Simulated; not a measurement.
**C₄H₁₂GeO₄: single points with varied inputs**

How do the results and run time of C₄H₁₂GeO₄ respond when the settings are drawn wide?

Computed with an electronic-structure code, Gaussian basis. Level: the settings change from run to run.

**1. The relaxed structure**

The geometry comes from an earlier relaxation with PBE0-D4 in a triple-zeta def2 set; it is a stationary point, not always the lowest conformer.

SMILES `C[O][Ge]([O]C)([O]C)[O]C`, 21 atoms, charge 0, spin multiplicity 1.

Atoms are counted from 1 here; the program's logs count them from 0.

Bond lengths: C1–O2 1.414 Å, C1–H10 1.092 Å, C1–H11 1.096 Å, C1–H12 1.096 Å, O2–Ge3 1.754 Å, Ge3–O4 1.754 Å, Ge3–O6 1.754 Å, Ge3–O8 1.754 Å, O4–C5 1.414 Å, C5–H13 1.096 Å, C5–H14 1.092 Å, C5–H15 1.096 Å, O6–C7 1.414 Å, C7–H16 1.096 Å, C7–H17 1.092 Å, C7–H18 1.096 Å, O8–C9 1.414 Å, C9–H19 1.096 Å and more. Angles: O2–C1–H10 107.5°, O2–C1–H11 112.0°, O2–C1–H12 112.0°, H10–C1–H11 108.5°, H10–C1–H12 108.5°, H11–C1–H12 108.2°, C1–O2–Ge3 118.5°, O2–Ge3–O4 112.8°, O2–Ge3–O6 103.0°, O2–Ge3–O8 112.8°, O4–Ge3–O6 112.8°, O4–Ge3–O8 103.0°, O6–Ge3–O8 112.8°, Ge3–O4–C5 118.5°, O4–C5–H13 112.0°, O4–C5–H14 107.5°, O4–C5–H15 112.0°, H13–C5–H14 108.5° and more.

As a file:

| atom | x (Å) | y (Å) | z (Å) |
| --- | --- | --- | --- |
| C1 | 2.0587 | 1.0338 | -1.4542 |
| O2 | 1.3657 | 1.0723 | -0.2222 |
| Ge3 | -0.0053 | 0.0008 | 0.0016 |
| O4 | -1.2600 | 0.2419 | -1.2008 |
| C5 | -1.8442 | 1.5241 | -1.3190 |
| O6 | -0.5423 | 0.3796 | 1.6283 |
| C7 | -1.6573 | -0.3162 | 2.1501 |
| O8 | 0.4149 | -1.6908 | -0.1985 |
| C9 | 1.4189 | -2.2397 | 0.6323 |
| H10 | 2.8663 | 1.7660 | -1.4001 |
| H11 | 2.4959 | 0.0479 | -1.6487 |
| H12 | 1.4102 | 1.2934 | -2.2986 |
| H13 | -1.1081 | 2.2864 | -1.5981 |
| H14 | -2.6007 | 1.4695 | -2.1039 |
| H15 | -2.3302 | 1.8416 | -0.3895 |
| H16 | -2.5622 | -0.1464 | 1.5559 |
| H17 | -1.8325 | 0.0552 | 3.1614 |
| H18 | -1.4797 | -1.3963 | 2.2024 |
| H19 | 1.1477 | -2.1885 | 1.6928 |
| H20 | 1.5371 | -3.2890 | 0.3555 |
| H21 | 2.3826 | -1.7349 | 0.5005 |

**2. CAM-B3LYP/6-31G***

Options: density fitting with cc-pVTZ-jkfit, a point charge of -1.00 e beside it, D4 dispersion, the search for lower states set to full.

The input, in.yaml:

```yaml
crystal:
  periodic: [false, false, false]
  atoms:
    - {symbol: C, position_ang: [2.058665, 1.033753, -1.454226]}
    - {symbol: O, position_ang: [1.365680, 1.072320, -0.222244]}
    - {symbol: Ge, position_ang: [-0.005315, 0.000757, 0.001604]}
    - {symbol: O, position_ang: [-1.259966, 0.241853, -1.200790]}
    - {symbol: C, position_ang: [-1.844185, 1.524127, -1.318960]}
    - {symbol: O, position_ang: [-0.542350, 0.379592, 1.628303]}
    - {symbol: C, position_ang: [-1.657287, -0.316200, 2.150111]}
    - {symbol: O, position_ang: [0.414928, -1.690806, -0.198497]}
    - {symbol: C, position_ang: [1.418915, -2.239746, 0.632264]}
    - {symbol: H, position_ang: [2.866271, 1.766047, -1.400063]}
    - {symbol: H, position_ang: [2.495906, 0.047917, -1.648723]}
    - {symbol: H, position_ang: [1.410204, 1.293376, -2.298611]}
    - {symbol: H, position_ang: [-1.108064, 2.286411, -1.598096]}
    - {symbol: H, position_ang: [-2.600673, 1.469519, -2.103916]}
    - {symbol: H, position_ang: [-2.330175, 1.841560, -0.389466]}
    - {symbol: H, position_ang: [-2.562228, -0.146402, 1.555852]}
    - {symbol: H, position_ang: [-1.832519, 0.055177, 3.161437]}
    - {symbol: H, position_ang: [-1.479679, -1.396299, 2.202420]}
    - {symbol: H, position_ang: [1.147679, -2.188510, 1.692778]}
    - {symbol: H, position_ang: [1.537108, -3.288956, 0.355495]}
    - {symbol: H, position_ang: [2.382585, -1.734888, 0.500528]}
basis:
  gaussian: {orbitals: "6-31G*", fitting: {mean_field: cc-pVTZ-jkfit}, point_charges: [{charge: -1.00, position_ang: [7.193, 0.775, 0.598]}]}
hamiltonian: {xc: {name: CAM-B3LYP}, dispersion: d4}
scf: {lower_state_search: full}
output: {forces: true}
```

Started as:

```bash
dft run in.yaml --threads 4 --pin off --events-out ev --progress --plain --max-ram 46080MiB --backend cpu
```

What it wrote (excerpt; [...] marks lines left out):

```text
Functional definition: CAM-B3LYP
  name "CAM-B3LYP"
  cite "Yanai, Tew & Handy, Chem. Phys. Lett. 393, 51 (2004) doi:10.1016/j.cplett.2004.06.011"
  cite "Iikura, Tsuneda, Yanai & Hirao, J. Chem. Phys. 115, 3540 (2001) doi:10.1063/1.1383587"
  cite "Becke, Phys. Rev. A 38, 3098 (1988) doi:10.1103/PhysRevA.38.3098"
  cite "Lee, Yang & Parr, Phys. Rev. B 37, 785 (1988) doi:10.1103/PhysRevB.37.785"
  cite "Vosko, Wilk & Nusair, Can. J. Phys. 58, 1200 (1980) doi:10.1139/p80-159"
[...]
  # Exact exchange under (alpha + beta erf(omega r))/r, Becke's under what is left of 1/r.
[...]
1199 factors; integrals over basis functions are off by at most 1.2e-1 eV
1199 factors; integrals over basis functions are off by at most 3.7e-7 eV
[...]
mean field -69041.71714254 eV, -2537.2363068315 hartree, gradient 8.7e-5 eV, S^2 0.000000; 0 other end points of the search recorded, 0 dependent functions left out
[...]
reference -69041.71727966 eV, -2537.2363118708 hartree; 50, 50 occupied and 129, 129 virtual orbitals, 1199 factors
Total energy: -69042.16531388 eV, -2537.2527768244 hartree
Atom 0 at     2.058665     1.033753    -1.454226 Å, force     0.251967    -0.016932    -0.267821 eV/Å
Atom 1 at     1.365680     1.072320    -0.222244 Å, force    -0.363616     0.018394     0.247739 eV/Å
Atom 2 at    -0.005315     0.000757     0.001604 Å, force     0.616379     0.062557    -0.048044 eV/Å
[...]
Atom 5 at    -0.542350     0.379592     1.628303 Å, force    -0.121425     0.073391     0.145019 eV/Å
Atom 6 at    -1.657287    -0.316200     2.150111 Å, force     0.009614    -0.027087    -0.017477 eV/Å
Atom 7 at     0.414928    -1.690806    -0.198497 Å, force    -0.342095    -0.013801    -0.170219 eV/Å
Atom 8 at     1.418915    -2.239746     0.632264 Å, force     0.309016    -0.019825     0.156520 eV/Å
Atom 9 at     2.866271     1.766047    -1.400063 Å, force     0.038622    -0.053789     0.050154 eV/Å
Atom 10 at     2.495906     0.047917    -1.648723 Å, force     0.031835     0.009411     0.055327 eV/Å
Atom 11 at     1.410204     1.293376    -2.298611 Å, force    -0.106316     0.027007    -0.029905 eV/Å
Atom 12 at    -1.108064     2.286411    -1.598096 Å, force     0.045505     0.007340    -0.005820 eV/Å
Atom 13 at    -2.600673     1.469519    -2.103916 Å, force    -0.050073     0.002585    -0.048416 eV/Å
Atom 14 at    -2.330175     1.841560    -0.389466 Å, force    -0.021666     0.001495     0.056158 eV/Å
Atom 15 at    -2.562228    -0.146402     1.555852 Å, force    -0.051724     0.020066    -0.042728 eV/Å
Atom 16 at    -1.832519     0.055177     3.161437 Å, force    -0.012064     0.014726     0.057552 eV/Å
Atom 17 at    -1.479679    -1.396299     2.202420 Å, force     0.027426    -0.046638    -0.000925 eV/Å
Atom 18 at     1.147679    -2.188510     1.692778 Å, force    -0.040820     0.011280     0.036649 eV/Å
Atom 19 at     1.537108    -3.288956     0.355495 Å, force    -0.002537    -0.048153    -0.020645 eV/Å
Atom 20 at     2.382585    -1.734888     0.500528 Å, force    -0.007756     0.014722    -0.011380 eV/Å
Dipole moment:     0.214777     0.024120     0.002387 e Å
```

It took 5.5 s on 4 threads of AMD EPYC 7R13, shared host.

Largest force 0.621 eV/Å, dipole 1.04 D.

**3. r2SCAN50/def2-TZVP**

This run has atoms shaken by 0.08 Å, density fitting with cc-pVTZ-jkfit, D3(BJ) with three-body dispersion.

The input, in.yaml:

```yaml
crystal:
  periodic: [false, false, false]
  atoms:
    - {symbol: C, position_ang: [2.064717, 1.226765, -1.423507]}
    - {symbol: O, position_ang: [1.404611, 1.001859, -0.340808]}
    - {symbol: Ge, position_ang: [-0.059494, -0.184816, -0.103991]}
    - {symbol: O, position_ang: [-1.193730, 0.402841, -1.181115]}
    - {symbol: C, position_ang: [-1.742789, 1.425689, -1.311549]}
    - {symbol: O, position_ang: [-0.528001, 0.386123, 1.518016]}
    - {symbol: C, position_ang: [-1.648177, -0.152232, 2.132034]}
    - {symbol: O, position_ang: [0.423327, -1.655250, -0.270747]}
    - {symbol: C, position_ang: [1.629860, -2.383823, 0.712734]}
    - {symbol: H, position_ang: [2.829749, 1.811421, -1.316579]}
    - {symbol: H, position_ang: [2.513135, 0.043778, -1.599656]}
    - {symbol: H, position_ang: [1.436404, 1.389271, -2.222661]}
    - {symbol: H, position_ang: [-1.082842, 2.298231, -1.594949]}
    - {symbol: H, position_ang: [-2.688570, 1.500113, -2.116785]}
    - {symbol: H, position_ang: [-2.241973, 1.895066, -0.362446]}
    - {symbol: H, position_ang: [-2.551944, -0.108810, 1.494791]}
    - {symbol: H, position_ang: [-1.853878, -0.036358, 3.287413]}
    - {symbol: H, position_ang: [-1.635262, -1.348651, 2.348585]}
    - {symbol: H, position_ang: [1.296138, -2.322522, 1.755909]}
    - {symbol: H, position_ang: [1.577819, -3.360865, 0.335454]}
    - {symbol: H, position_ang: [2.368459, -1.801567, 0.469287]}
basis:
  gaussian: {orbitals: def2-TZVP, fitting: {mean_field: cc-pVTZ-jkfit}}
hamiltonian: {xc: {name: r2SCAN50}, dispersion: d3bjatm}
output: {forces: true}
```

Started as:

```bash
dft run in.yaml --threads 4 --pin off --events-out ev --progress --plain --max-ram 46080MiB --backend cuda --devices 0, --max-vram 37GiB
```

What it wrote (excerpt; [...] marks lines left out):

```text
Functional definition: r2SCAN50
  name "r2SCAN50"
  cite "Bursch, Neugebauer, Ehlert & Grimme, J. Chem. Phys. 156, 134105 (2022) doi:10.1063/5.0086040"
  cite "Furness, Kaplan, Ning, Perdew & Sun, J. Phys. Chem. Lett. 11, 8208 (2020) doi:10.1021/acs.jpclett.0c02405"
  cite "Furness, Kaplan, Ning, Perdew & Sun, J. Phys. Chem. Lett. 11, 9248 (2020) doi:10.1021/acs.jpclett.0c03077"
  parent r2scan
[...]
1199 factors; integrals over basis functions are off by at most 6.9e-1 eV
[...]
mean field -69039.49605696 eV, -2537.1546834419 hartree, gradient 2.6e-5 eV, S^2 0.000000; 0 other end points of the search recorded, 0 dependent functions left out
[...]
reference -69039.49606691 eV, -2537.1546838079 hartree; 50, 50 occupied and 318, 318 virtual orbitals, 1199 factors
Total energy: -69039.68255116 eV, -2537.1615369775 hartree
[...]
Atom 11 at     1.436404     1.389271    -2.222661 Å, force    -0.856864     0.953048    -2.225719 eV/Å
Atom 12 at    -1.082842     2.298231    -1.594949 Å, force    -0.479513    -0.676016    -0.191307 eV/Å
Atom 13 at    -2.688570     1.500113    -2.116785 Å, force     2.494690    -0.659314     1.805789 eV/Å
Atom 14 at    -2.241973     1.895066    -0.362446 Å, force     0.551488    -1.002030    -1.179724 eV/Å
Atom 15 at    -2.551944    -0.108810     1.494791 Å, force     0.361415     0.718193     0.831282 eV/Å
Atom 16 at    -1.853878    -0.036358     3.287413 Å, force     0.703680     1.599362    -2.658303 eV/Å
Atom 17 at    -1.635262    -1.348651     2.348585 Å, force     0.739143     2.102648    -1.358611 eV/Å
Atom 18 at     1.296138    -2.322522     1.755909 Å, force     0.093330     0.187818    -0.745088 eV/Å
Atom 19 at     1.577819    -3.360865     0.335454 Å, force     0.287621    -0.850267    -0.465833 eV/Å
Atom 20 at     2.368459    -1.801567     0.469287 Å, force     4.327722     2.676203    -1.128461 eV/Å
Dipole moment:     0.177096    -0.818801     0.347401 e Å
```

It took 2.2 s on 1 × H100 (card shared with other runs) with 4 threads of AMD EPYC 7R13, shared host.

Largest force 17.824 eV/Å, dipole 4.36 D.

**4. wB97X-V/def2-TZVPD**

This run has a grid of angular degree 47, high accuracy.

The input, in.yaml:

```yaml
crystal:
  periodic: [false, false, false]
  atoms:
    - {symbol: C, position_ang: [2.058665, 1.033753, -1.454226]}
    - {symbol: O, position_ang: [1.365680, 1.072320, -0.222244]}
    - {symbol: Ge, position_ang: [-0.005315, 0.000757, 0.001604]}
    - {symbol: O, position_ang: [-1.259966, 0.241853, -1.200790]}
    - {symbol: C, position_ang: [-1.844185, 1.524127, -1.318960]}
    - {symbol: O, position_ang: [-0.542350, 0.379592, 1.628303]}
    - {symbol: C, position_ang: [-1.657287, -0.316200, 2.150111]}
    - {symbol: O, position_ang: [0.414928, -1.690806, -0.198497]}
    - {symbol: C, position_ang: [1.418915, -2.239746, 0.632264]}
    - {symbol: H, position_ang: [2.866271, 1.766047, -1.400063]}
    - {symbol: H, position_ang: [2.495906, 0.047917, -1.648723]}
    - {symbol: H, position_ang: [1.410204, 1.293376, -2.298611]}
    - {symbol: H, position_ang: [-1.108064, 2.286411, -1.598096]}
    - {symbol: H, position_ang: [-2.600673, 1.469519, -2.103916]}
    - {symbol: H, position_ang: [-2.330175, 1.841560, -0.389466]}
    - {symbol: H, position_ang: [-2.562228, -0.146402, 1.555852]}
    - {symbol: H, position_ang: [-1.832519, 0.055177, 3.161437]}
    - {symbol: H, position_ang: [-1.479679, -1.396299, 2.202420]}
    - {symbol: H, position_ang: [1.147679, -2.188510, 1.692778]}
    - {symbol: H, position_ang: [1.537108, -3.288956, 0.355495]}
    - {symbol: H, position_ang: [2.382585, -1.734888, 0.500528]}
basis:
  gaussian: {orbitals: def2-TZVPD, final_grid: {core_spheres: 20, valence_spheres: 16, degree: 47}}
hamiltonian: {xc: {name: wB97X-V}}
accuracy: high
output: {forces: true}
```

Same command.

What it wrote (excerpt; [...] marks lines left out):

```text
Functional definition: wB97X-V
  name "wB97X-V"
  cite "Mardirossian & Head-Gordon, Phys. Chem. Chem. Phys. 16, 9904 (2014) doi:10.1039/C3CP54374A"
  cite "Becke, J. Chem. Phys. 107, 8554 (1997) doi:10.1063/1.475007"
  cite "Vydrov & Van Voorhis, J. Chem. Phys. 133, 244103 (2010) doi:10.1063/1.3521275"
[...]
      + integral(e_c_pw_opposite_spin*poly(b97_u_opposite, cos0, cos1)) + vv10(b, c)
7779 factors; integrals over basis functions are off by at most 6.1e-8 eV
985 factors; integrals over basis functions are off by at most 6.2e-9 eV
[...]
mean field -69047.96476652 eV, -2537.4659027780 hartree, gradient 7.3e-8 eV, S^2 0.000000; 0 other end points of the search recorded, 0 dependent functions left out
[...]
reference -69047.96476619 eV, -2537.4659027661 hartree; 50, 50 occupied and 420, 420 virtual orbitals, 7779 factors
Total energy: -69047.96476619 eV, -2537.4659027661 hartree
[...]
Atom 11 at     1.410204     1.293376    -2.298611 Å, force    -0.049170     0.014134    -0.026839 eV/Å
Atom 12 at    -1.108064     2.286411    -1.598096 Å, force     0.052091     0.021340    -0.012290 eV/Å
Atom 13 at    -2.600673     1.469519    -2.103916 Å, force    -0.028508     0.005226    -0.027316 eV/Å
Atom 14 at    -2.330175     1.841560    -0.389466 Å, force    -0.016579    -0.003516     0.055232 eV/Å
Atom 15 at    -2.562228    -0.146402     1.555852 Å, force    -0.031846     0.020525    -0.043430 eV/Å
Atom 16 at    -1.832519     0.055177     3.161437 Å, force    -0.012045     0.008725     0.037029 eV/Å
Atom 17 at    -1.479679    -1.396299     2.202420 Å, force     0.028714    -0.049480    -0.007209 eV/Å
Atom 18 at     1.147679    -2.188510     1.692778 Å, force    -0.031955     0.013684     0.045947 eV/Å
Atom 19 at     1.537108    -3.288956     0.355495 Å, force     0.009489    -0.038369    -0.004818 eV/Å
Atom 20 at     2.382585    -1.734888     0.500528 Å, force     0.037144     0.038988    -0.020981 eV/Å
Dipole moment:    -0.000327    -0.000157     0.000368 e Å
```

Run time: 15 s. Hardware: 1 × H100 (card shared with other runs) with 4 threads of AMD EPYC 7R13, shared host; peak host memory 2 GiB.

Largest force 0.289 eV/Å, dipole 0.00 D.

**5. r2SCANh/cc-pVDZ**

This run has D4 dispersion.

in.yaml: that of step 4 with these lines changed.

```diff
@@ -25,5 +25,4 @@
 basis:
-  gaussian: {orbitals: def2-TZVPD, final_grid: {core_spheres: 20, valence_spheres: 16, degree: 47}}
-hamiltonian: {xc: {name: wB97X-V}}
-accuracy: high
+  gaussian: {orbitals: cc-pVDZ}
+hamiltonian: {xc: {name: r2SCANh}, dispersion: d4}
 output: {forces: true}
```

Started as:

```bash
dft run in.yaml --threads 4 --pin off --events-out ev --progress --plain --max-ram 46080MiB --backend cpu
```

What it wrote (excerpt; [...] marks lines left out):

```text
Functional definition: r2SCANh
  name "r2SCANh"
  cite "Bursch, Neugebauer, Ehlert & Grimme, J. Chem. Phys. 156, 134105 (2022) doi:10.1063/5.0086040"
  cite "Furness, Kaplan, Ning, Perdew & Sun, J. Phys. Chem. Lett. 11, 8208 (2020) doi:10.1021/acs.jpclett.0c02405"
  cite "Furness, Kaplan, Ning, Perdew & Sun, J. Phys. Chem. Lett. 11, 9248 (2020) doi:10.1021/acs.jpclett.0c03077"
  parent r2scan
[...]
1875 factors; integrals over basis functions are off by at most 1.3e-3 eV
[...]
mean field -69043.04601838 eV, -2537.2851421178 hartree, gradient 5.2e-5 eV, S^2 0.000000; 0 other end points of the search recorded, 0 dependent functions left out
[...]
reference -69043.04603126 eV, -2537.2851425913 hartree; 50, 50 occupied and 149, 149 virtual orbitals, 1875 factors
Total energy: -69043.19781869 eV, -2537.2907206764 hartree
[...]
Atom 11 at     1.410204     1.293376    -2.298611 Å, force    -0.150468     0.054330    -0.206613 eV/Å
Atom 12 at    -1.108064     2.286411    -1.598096 Å, force     0.171062     0.188326    -0.059817 eV/Å
Atom 13 at    -2.600673     1.469519    -2.103916 Å, force    -0.165774    -0.017041    -0.174399 eV/Å
Atom 14 at    -2.330175     1.841560    -0.389466 Å, force    -0.111886     0.084782     0.220310 eV/Å
Atom 15 at    -2.562228    -0.146402     1.555852 Å, force    -0.218007     0.030518    -0.140688 eV/Å
Atom 16 at    -1.832519     0.055177     3.161437 Å, force    -0.034713     0.085327     0.223021 eV/Å
Atom 17 at    -1.479679    -1.396299     2.202420 Å, force     0.032809    -0.259060     0.009073 eV/Å
Atom 18 at     1.147679    -2.188510     1.692778 Å, force    -0.054870     0.015037     0.255044 eV/Å
Atom 19 at     1.537108    -3.288956     0.355495 Å, force     0.022411    -0.231258    -0.064804 eV/Å
Atom 20 at     2.382585    -1.734888     0.500528 Å, force     0.231046     0.120154    -0.021468 eV/Å
Dipole moment:    -0.000321    -0.000150     0.000358 e Å
```

Run time: 8 s. Hardware: 4 threads of AMD EPYC 7R13, shared host.

Largest force 0.454 eV/Å, dipole 0.00 D.

**6. r2SCAN0/def2-SVP**

This run has density fitting with cc-pVTZ-jkfit, a grid of angular degree 23, the search for lower states set to off.

in.yaml: that of step 5 with these lines changed.

```diff
@@ -25,4 +25,4 @@
 basis:
-  gaussian: {orbitals: cc-pVDZ}
-hamiltonian: {xc: {name: r2SCANh}, dispersion: d4}
-output: {forces: true}
+  gaussian: {orbitals: def2-SVP, fitting: {mean_field: cc-pVTZ-jkfit}, final_grid: {core_spheres: 8, valence_spheres: 7, degree: 23}}
+hamiltonian: {xc: {name: r2SCAN0}}
+scf: {lower_state_search: off}
```

The command is unchanged.

What it wrote (excerpt; [...] marks lines left out):

```text
Functional definition: r2SCAN0
  name "r2SCAN0"
  cite "Bursch, Neugebauer, Ehlert & Grimme, J. Chem. Phys. 156, 134105 (2022) doi:10.1063/5.0086040"
  cite "Furness, Kaplan, Ning, Perdew & Sun, J. Phys. Chem. Lett. 11, 8208 (2020) doi:10.1021/acs.jpclett.0c02405"
  cite "Furness, Kaplan, Ning, Perdew & Sun, J. Phys. Chem. Lett. 11, 9248 (2020) doi:10.1021/acs.jpclett.0c03077"
  parent r2scan
[...]
1199 factors; integrals over basis functions are off by at most 1.2e-1 eV
[...]
mean field -69025.65342004 eV, -2536.6459759182 hartree, gradient 7.5e-6 eV, S^2 0.000000; 0 other end points of the search recorded, 0 dependent functions left out
reference -69025.65343402 eV, -2536.6459764320 hartree; 50, 50 occupied and 154, 154 virtual orbitals, 1199 factors
Total energy: -69025.65343402 eV, -2536.6459764320 hartree
Checks for a lower state left out: stability, starts, cluster_reference, orbital_swaps, neighbouring_geometries, increment
```

Wall time 2.2 s (4 threads of AMD EPYC 7R13, shared host).

(Part 1 of 2 ends here.)
